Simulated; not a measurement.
# Lu: how well frozen cores do

Aim: solve Lu at one geometry with full-potential LAPW, PAW on the default files and datasets made for this crystal, and see where they agree.

Program: an electronic-structure code. Level of theory: DFT PBE, scalar-relativistic. These are calculated values, not measurements.

## 1. The structure to begin with

It takes space group P6_3/mmc (No. 194, hexagonal). Conventional cell: a = 3.510 Å, b = 3.510 Å, c = 5.567 Å, α = 90.00°, β = 90.00°, γ = 120.00°. Lu (site symmetry -6m2) is surrounded by 12 Lu at 3.44 to 3.51 Å.

As a file:

```cif
data_structure
_symmetry_space_group_name_H-M 'P6_3/mmc'
_symmetry_Int_Tables_number 194
_cell_length_a 3.5099
_cell_length_b 3.5099
_cell_length_c 5.5666
_cell_angle_alpha 90.000
_cell_angle_beta 90.000
_cell_angle_gamma 120.000
_cell_volume 59.39
loop_
_atom_site_label
_atom_site_type_symbol
_atom_site_symmetry_multiplicity
_atom_site_Wyckoff_symbol
_atom_site_fract_x
_atom_site_fract_y
_atom_site_fract_z
_atom_site_occupancy
Lu1 Lu 2 c 0.33333 0.66667 0.25000 1
```

The file gives the conventional cell by its symmetry; the runs use the cell typed in the input.

Structure: COD 1538083, as refined from experiment and not relaxed.

Atoms are numbered in the order of the input: Lu1, Lu2.

## 2. Full-potential LAPW

input.yaml

```yaml
crystal:
  lattice:
    - [3.5098988894, 0.0, 0.0]
    - [-1.7549494447, 3.039661603, 0.0]
    - [0.0, 0.0, 5.5666]
  atoms:
    - { symbol: Lu, position: [0.3333333333, 0.6666666667, 0.25] }
    - { symbol: Lu, position: [0.6666666667, 0.3333333333, 0.75] }
kpoints:
  mp_grid: { grid: [13, 13, 8] }
  band_path:
    path:
      - [0.0, 0.0, 0.0]
      - [0.5, 0.0, 0.0]
      - [0.3333333333, 0.3333333333, 0.0]
      - [0.0, 0.0, 0.0]
      - [0.0, 0.0, 0.5]
      - [0.5, 0.0, 0.5]
      - [0.3333333333, 0.3333333333, 0.5]
      - [0.0, 0.0, 0.5]
      - [0.5, 0.0, 0.5]
    npoints: 8
scf:
  occupations: { method: fermi_dirac, width: 0.03 }
hamiltonian:
  xc: pbe
  pseudopotentials: { kind: all_electron, lapw: { basis_error: 0.0005 } }
output:
  forces: true
  stress: true
  eigenvalues: true
  fatbands: true
  populations: true
  dos: { projected: true, de: 0.2, e_range: [-14, 8] }
```

The program printed:

```text
Lu: projections on atomic orbitals take those of the free atom 1s2 2s2 2p6 3s2 3p6 3d10 4s2 4p6 4d10 4f14 5s2 5p6 5d1 6s2, of charge +0.00 (hamiltonian.pseudopotentials.projection_atoms)
LAPW: plane waves up to 6.981 Å⁻¹, error target 5.0e-4 eV per atom; small_component_spin mean_spin; Lu in spheres of 1.721 Å, 35 of its electrons in bands, Dirac shells []
Engine: dft
Pseudopotentials: kind: all_electron
Pseudopotential: Lu, LAPW, valence charge 35, Koelling and Harmon's equation, gaussian nucleus
Functional definition: PBE
  parameter kappa = 0.804
  parameter beta = 0.06672455060314922
  exchange = pbe_x(kappa = kappa, mu = beta*pi^2/3)
  correlation = pbe_c(beta = beta)
Crystal: 2 atoms, lattice volume = 59.390 Å³
Basis set: ecut = 185.6679457832048 eV, 313 PW (Γ), exchange–correlation at level 2
Bands: 42, of which v1, the nominal top of the filled ones, is band 35 counted from 1 (34 counted from 0)
Symmetry: 24 space group operations
Space group: P63/mmc (ITA 194), of the structure as read, at distance tolerance 3.9e-5 Å
k-points: 105 of 1352
Non-local potential: Lu, projectors of the file, none
Initial density: superposition of atomic densities (chi_scale 0.1, normalization cell)
Initial wavefunctions: plane waves of lowest kinetic energy (no species holds an atomic orbital)
Functional: x = pbe(κ = 0.804, μ = 0.2195149727645171), c = pbe(β = 0.06672455060314922)
iter 1 solved again at ethr=1.30e-4 eV; its pass at ethr=1.00e-1 eV (dr2=9.09e-2 eV) is discarded
SCF iter   1: F=—  HF=-792486.228454 eV  |F-HF|=—  |Δ(HF+E_count)|=         —  Δρ=1.22e-2  dr2=9.12e-2  ethr=1.30e-4  ⟨swp⟩=2.9  Hψ=27899  notcnv=0
preconditioner: auto → Kerker (q_TF=auto, 2.804 Å⁻¹)  [metal: Δε(μ)=0.017 eV  Ē_g=12.542 eV  σ=0.030 eV  W_gap=0.14  n_scr=22 (ndim 8)  ℏωp=32.7 eV  f_vac=0.000  D(μ)=3.41/eV (n_scr^D=34)]
SCF iter   2: F=—  HF=-792486.164276 eV  |F-HF|=—  |Δ(HF+E_count)|=   6.42e-2  Δρ=7.53e-3  dr2=3.93e-2  ethr=1.30e-4  ⟨swp⟩=2.0  Hψ=14319  notcnv=0
SCF iter   3: F=—  HF=-792486.115943 eV  |F-HF|=—  |Δ(HF+E_count)|=   4.83e-2  Δρ=6.73e-3  dr2=3.22e-2  ethr=5.61e-5  ⟨swp⟩=2.0  Hψ=13610  notcnv=0
SCF iter   4: F=—  HF=-792486.110511 eV  |F-HF|=—  |Δ(HF+E_count)|=   5.43e-3  Δρ=4.04e-3  dr2=1.29e-2  ethr=4.61e-5  ⟨swp⟩=2.0  Hψ=12579  notcnv=0
SCF iter   5: F=—  HF=-792486.110764 eV  |F-HF|=—  |Δ(HF+E_count)|=   2.53e-4  Δρ=1.28e-3  dr2=1.54e-3  ethr=1.85e-5  ⟨swp⟩=2.0  Hψ=13454  notcnv=0
iter 6 solved again at ethr=9.91e-8 eV; its pass at ethr=2.20e-6 eV (dr2=6.94e-5 eV) is discarded
SCF iter   6: F=—  HF=-792486.110931 eV  |F-HF|=—  |Δ(HF+E_count)|=   1.67e-4  Δρ=2.87e-4  dr2=6.94e-5  ethr=9.91e-8  ⟨swp⟩=2.0  Hψ=22682  notcnv=0
SCF iter   7: F=—  HF=-792486.110932 eV  |F-HF|=—  |Δ(HF+E_count)|=   1.01e-6  Δρ=7.85e-5  dr2=4.87e-6  ethr=9.91e-8  ⟨swp⟩=2.0  Hψ=13610  notcnv=0
SCF iter   8: F=—  HF=-792486.110932 eV  |F-HF|=—  |Δ(HF+E_count)|=   1.36e-7  Δρ=1.60e-5  dr2=1.94e-7  ethr=6.95e-9  ⟨swp⟩=2.0  Hψ=13614  notcnv=0
SCF iter   9: F=-792486.110932 eV  HF=-792486.110932 eV  |F-HF|=3.38e-9  |Δ(HF+E_count)|=   1.75e-8  Δρ=4.59e-6  dr2=1.72e-8  ethr=2.76e-10  ⟨swp⟩=2.2  Hψ=13629  notcnv=0
SCF 1 converged in 9 iterations: F = -792486.110932 eV  dr2 = 1.72e-8
NSCF: frozen V_eff on 65 k-points
SCF converged after 9 iterations
Free energy (F): -792486.110932 eV
Harris-Foulkes:  -792486.110932 eV  (|F-HF|=3.38e-9)
Internal energy: -792486.100164 eV  (E = F + TS)
E sigma→0 (E₀):  -792486.105548 eV
Entropy (-TS):   -0.010768 eV (-5.384 meV/atom)
Fermi energy:    14.669747 eV
--- Per-component energies (eV) ---
  E_band       = -3407.438595
  E_kinetic    = 879016.851489
  E_xc         = -16417.408448
  E_electrostatic = -1655085.543206  (all electrons and nuclei)
  E_smearing   = -0.010768  (= −TS)
  E_closure    = 0.000000  (closes the sum)
  E_atoms      = -792477.111285  (free atoms, spherical and without spin; not in F)
  Σ components = -792486.110932   (vs F -792486.110932, Δ=0.00e0)
  Basis errors (estimates in eV, not in F): energy 1.1e-4 per atom: plane waves 8.8e-5 (4.5e-5 summed), levels above the bands 3.3e-77, relativity 3.4e-8, radial functions 1.7e-5, core shells 1.8e-8; eigenvalues (radial functions only) 3.3e-7; not estimated: angular momenta, meshes, grids; target (lapw.basis_error) 5.0e-4; muffin-tin radii Lu 1.721 Å
--- Forces (eV/Å), atoms counted from 1 ---
  atom   1  Lu     0.00000000    -0.00000000     0.00000000
  atom   2  Lu     0.00000000     0.00000000     0.00000000
  max |Σ_I F_I| component: 1.85e-17 eV/Å
--- Stress (GPa, compression-positive) ---
       -0.532771       0.000000       0.000000
       -0.000000      -0.532771       0.000000
        0.000000       0.000000      -1.629187
  P = ⅓ Tr σ = -0.8982 GPa (-8.982 kbar)
--- Band table (eV; the first three rows and the last of 105) ---
  k-point 0: bands = ["-172.2710", "-172.2710", "-172.2704", "-172.2704", "-172.2704", "-172.2704", "-172.2663", "-172.2663", "-172.2663", "-172.2663", "-41.5297", "-41.4992", "-12.4622", "-12.0674", "-12.0674", "-11.9939", "-11.9939", "-11.9683", "8.6933", "9.6697", "9.6726", "9.6804", "9.7069", "9.7069", "9.7145", "9.7145", "9.7226", "9.7226", "9.7303", "9.7553", "9.7553", "9.7699", "9.7735", "12.2586", "15.1742", "16.8700", "16.8700", "17.1392", "17.5576", "17.5576", "18.1629", "18.1629"]
  k-point 1: bands = ["-172.2710", "-172.2710", "-172.2704", "-172.2704", "-172.2704", "-172.2704", "-172.2663", "-172.2663", "-172.2663", "-172.2663", "-41.5285", "-41.5003", "-12.4443", "-12.0646", "-12.0646", "-11.9967", "-11.9967", "-11.9881", "8.8045", "9.6643", "9.6784", "9.6803", "9.6997", "9.6997", "9.7178", "9.7178", "9.7241", "9.7241", "9.7292", "9.7584", "9.7584", "9.7700", "9.7734", "12.1035", "15.1628", "16.8101", "16.8101", "17.0216", "17.4611", "17.4611", "18.3475", "18.3475"]
  k-point 2: bands = ["-172.2710", "-172.2710", "-172.2704", "-172.2704", "-172.2704", "-172.2704", "-172.2663", "-172.2663", "-172.2663", "-172.2663", "-41.5252", "-41.5036", "-12.3929", "-12.0567", "-12.0567", "-12.0439", "-12.0047", "-12.0047", "9.1293", "9.6607", "9.6732", "9.6907", "9.6933", "9.6933", "9.7081", "9.7081", "9.7258", "9.7374", "9.7374", "9.7628", "9.7628", "9.7704", "9.7730", "11.6546", "15.2180", "16.7014", "16.7224", "16.7224", "17.2345", "17.2345", "18.7947", "18.7947"]
  k-point 104: bands = ["-172.2710", "-172.2710", "-172.2704", "-172.2704", "-172.2704", "-172.2704", "-172.2663", "-172.2663", "-172.2663", "-172.2663", "-41.4971", "-41.4971", "-12.3670", "-12.3670", "-12.2449", "-12.2449", "-12.0583", "-12.0583", "9.6956", "9.6956", "9.7061", "9.7061", "9.7106", "9.7106", "9.7164", "9.7164", "9.7264", "9.7264", "9.7319", "9.7319", "9.7505", "9.7505", "13.8155", "13.8155", "14.4959", "14.4959", "15.0272", "15.0272", "17.9283", "17.9283", "20.0178", "20.0178"]
--- Löwdin populations: 2 sites ---
  site symbol       q [e]
     0     Lu     70.9373
     1     Lu     70.9373
  spilling = 0.000884 (of n_electrons = 142.000000)
```

Run time: 67 s. Hardware: 1 thread, shared host.

This run gives: pressure -0.90 GPa; no gap.

At the corners of the path (eV, zero at the Fermi level):

```tsv
point	band 31	band 32	band 33	band 34	band 35	band 36	band 37
Γ	-4.91	-4.90	-4.90	-2.41	0.50	2.20	2.20
M	-4.92	-4.90	-2.31	-1.36	-0.82	-0.33	1.51
K	-4.92	-4.92	-0.95	-0.95	-0.61	-0.59	1.26
Γ	-4.91	-4.90	-4.90	-2.41	0.50	2.20	2.20
A	-4.90	-4.90	-4.38	-4.38	1.14	1.14	2.13
L	-4.92	-4.92	-2.06	-2.06	0.08	0.08	1.33
H	-4.92	-4.92	-0.56	-0.56	-0.44	-0.44	0.34
A	-4.90	-4.90	-4.38	-4.38	1.14	1.14	2.13
L	-4.92	-4.92	-2.06	-2.06	0.08	0.08	1.33
```

States per cell in windows of 1 eV (zero at the Fermi level; grid of 0.20 eV, so sharp peaks spill over the borders):

```tsv
from	to	total	Lu 4f	Lu 5d
-7	-6	0.00	0.00	0.00
-6	-5	0.15	0.02	0.00
-5	-4	28.30	27.94	0.06
-4	-3	0.54	0.00	0.15
-3	-2	1.06	0.00	0.58
-2	-1	1.38	0.00	1.04
-1	0	2.18	0.00	1.98
0	1	2.37	0.01	2.08
1	2	3.29	0.01	2.87
2	3	2.66	0.00	2.49
3	4	1.47	0.00	1.41
4	5	1.72	0.00	1.54
```

## 3. PAW on the default files

Changes to input.yaml since step 2:

```diff
@@ -26,3 +26,3 @@
   xc: pbe
-  pseudopotentials: { kind: all_electron, lapw: { basis_error: 0.0005 } }
+  pseudopotentials: { kind: paw }
 output:
@@ -31,4 +31,5 @@
   eigenvalues: true
-  fatbands: true
+  efg: { contact_densities: true }
   populations: true
+  bader: true
   dos: { projected: true, de: 0.2, e_range: [-14, 8] }
```

The program printed, shortened:

```text
Lu: projections on atomic orbitals take those of the free atom [Kr 4d10] 4f14 5s2 5p6 5d1 6s2, of charge +0.00 (hamiltonian.pseudopotentials.projection_atoms); the dataset's partial waves leave at most 5.1e-5 of an orbital's norm unspanned inside its sphere
band count auto-derived: 31 (N_el = 50.0; filled up to band 25; 30 by the electrons, moments and atoms)
Lu: output.efg is read without spin–orbit coupling, which moves field gradients at and beside such atoms by some per cent and up to a factor of two; PAW files take it under magnetization.noncollinear and magnetization.spin_orbit
[...]
Pseudopotentials: kind: paw
Pseudopotential: Lu, paw, valence charge 25, recommended cutoff 420 eV (normal)
[... 1 set-up line as earlier in the session ...]
[...]
Crystal: 2 atoms, lattice volume = 59.390 Å³
[...]
--- Stress (GPa, compression-positive) ---
       -0.536607       0.000000       0.000000
        0.000000      -0.536607       0.000000
        0.000000       0.000000      -1.632930
  P = ⅓ Tr σ = -0.9020 GPa (-9.020 kbar)
--- PAW observables at the nuclei: V_zz in 10²¹ V/m², potentials from the cell's mean, atoms counted from 1 ---
  atom   1  Lu V_zz =    +4.556333   η = 0.0000   by run symmetry: allowed
            electrostatic potential = -13868.839428 V   contact ρ = 6964971.564549 e/Å³
  atom   2  Lu V_zz =    +4.556333   η = 0.0000   by run symmetry: allowed
            electrostatic potential = -13868.839428 V   contact ρ = 6964971.564549 e/Å³
--- Band table (eV; the first three rows and the last of 105) ---
[...]
--- Löwdin populations: 2 sites ---
  site symbol       q [e]
     0     Lu     24.9336
     1     Lu     24.9336
  spilling = 0.002656 (of n_electrons = 50.000000)
--- Bader charges: 2 sites ---
  site symbol  charge [e]  shift [e]
     0     Lu      0.0000     0.0000
     1     Lu      0.0000     0.0000
  estimated error of the sums over rays = 2.2e-4 e
```

Run time: 32 s. Hardware: 1 thread, shared host.

Read from it: pressure -0.90 GPa; no gap; Vzz Lu1 4.56 (η = 0.00) (10²¹ V/m²).

```tsv
atom	Bader charge (e)	basin volume (Å³)
Lu1	-0.00	29.69
```

## 4. Datasets made for this crystal

Changes to input.yaml since step 3:

```diff
@@ -26,3 +26,3 @@
   xc: pbe
-  pseudopotentials: { kind: paw }
+  pseudopotentials: { kind: all_electron, datasets: crystal }
 output:
@@ -32,4 +32 @@
   efg: { contact_densities: true }
-  populations: true
-  bader: true
-  dos: { projected: true, de: 0.2, e_range: [-14, 8] }
```

The program printed, shortened:

```text
[...]
band count auto-derived: 35 (N_el = 50.0; filled up to band 25; 30 by the electrons, moments and atoms)
Lu: output.efg is read without spin–orbit coupling, which moves field gradients at and beside such atoms by some per cent and up to a factor of two; PAW files take it under magnetization.noncollinear and magnetization.spin_orbit
[...]
[... 1 set-up line as earlier in the session ...]
Pseudopotential: Lu, paw, valence charge 25, recommended cutoff 340 eV (normal), Koelling and Harmon's equation, gaussian nucleus
[... 1 set-up line as earlier in the session ...]
[...]
Crystal: 2 atoms, lattice volume = 59.390 Å³
Basis set: ecut = 340 eV, 845 PW (Γ), exchange–correlation on 48×48×72 points (8 copies of the dense FFT grid, shifted against one another)
Bands: 35, of which v1, the nominal top of the filled ones, is band 25 counted from 1 (24 counted from 0)
[... 1 set-up line as earlier in the session ...]
[...]
Fermi energy:    14.669693 eV
[...]
  The terms above E_closure are by the made datasets' own strengths, without shells solved beside the bands.
--- Forces (eV/Å), atoms counted from 1 ---
  atom   1  Lu     0.00000000    -0.00000000     0.00000000
  atom   2  Lu    -0.00000000     0.00000000     0.00000000
[...]
--- Stress (GPa, compression-positive) ---
       -0.533186       0.000000       0.000000
       -0.000000      -0.533186       0.000000
        0.000000       0.000000      -1.630179
  P = ⅓ Tr σ = -0.8989 GPa (-8.989 kbar)
--- PAW observables at the nuclei: V_zz in 10²¹ V/m², potentials from the cell's mean, atoms counted from 1 ---
  atom   1  Lu V_zz =    +4.692672   η = 0.0000   by run symmetry: allowed
            electrostatic potential = -13868.828962 V   contact ρ = 6961947.282826 e/Å³
  atom   2  Lu V_zz =    +4.692672   η = 0.0000   by run symmetry: allowed
            electrostatic potential = -13868.828962 V   contact ρ = 6961947.282826 e/Å³
--- Band table (eV; the first three rows and the last of 105) ---
[...]
```

It took 63 s on 1 thread, shared host.

In short: pressure -0.90 GPa; no gap; Vzz Lu1 4.69 (η = 0.00) (10²¹ V/m²).

```tsv
atom	contact density (e/Å³)
Lu1	6961947
```

## 5. Comparison

| method | pressure (GPa) | Vzz Lu1 (10²¹ V/m²) | SCF cycles, all passes |
| --- | --- | --- | --- |
| LAPW | -0.90 | – | 9 |
| PAW | -0.90 | 4.56 | 9 |
| crystal datasets | -0.90 | 4.69 | 9 |

## 6. What came out

| quantity | value |
| --- | --- |
| pressure | LAPW -0.90, PAW -0.90, crystal datasets -0.90 GPa |
| gap (LAPW) | none |
| Bader charges (PAW) | Lu1 -0.00 e |

**Reading.** At this geometry the cell is under tension of 0.9 GPa, so it would shrink if let go. Bands cross the Fermi level: the crystal is a metal at this level. Lu 5d carries the largest share, 94 %, of the projected states within 0.3 eV of the Fermi level. The projection holds only the free atom's occupied shells (Lu 6s, Lu 5d, Lu 4f in this range). The field gradient at Lu1, the largest by crystal datasets, is 4.56 by PAW and 4.69 by crystal datasets (10²¹ V/m²), within 5 %. Spin–orbit coupling is left out, which moves gradients at and beside heavy atoms by some per cent and at worst by a factor of two. PAW lies less than 0.01 GPa from LAPW in pressure. The price, with the outputs that each input asks for: 67 s for LAPW against 32 s for PAW, about 2.1 to one. Spin-orbit coupling is left out, though the cell holds Lu; in elements this heavy it can shift bands and gaps by tenths of an eV.
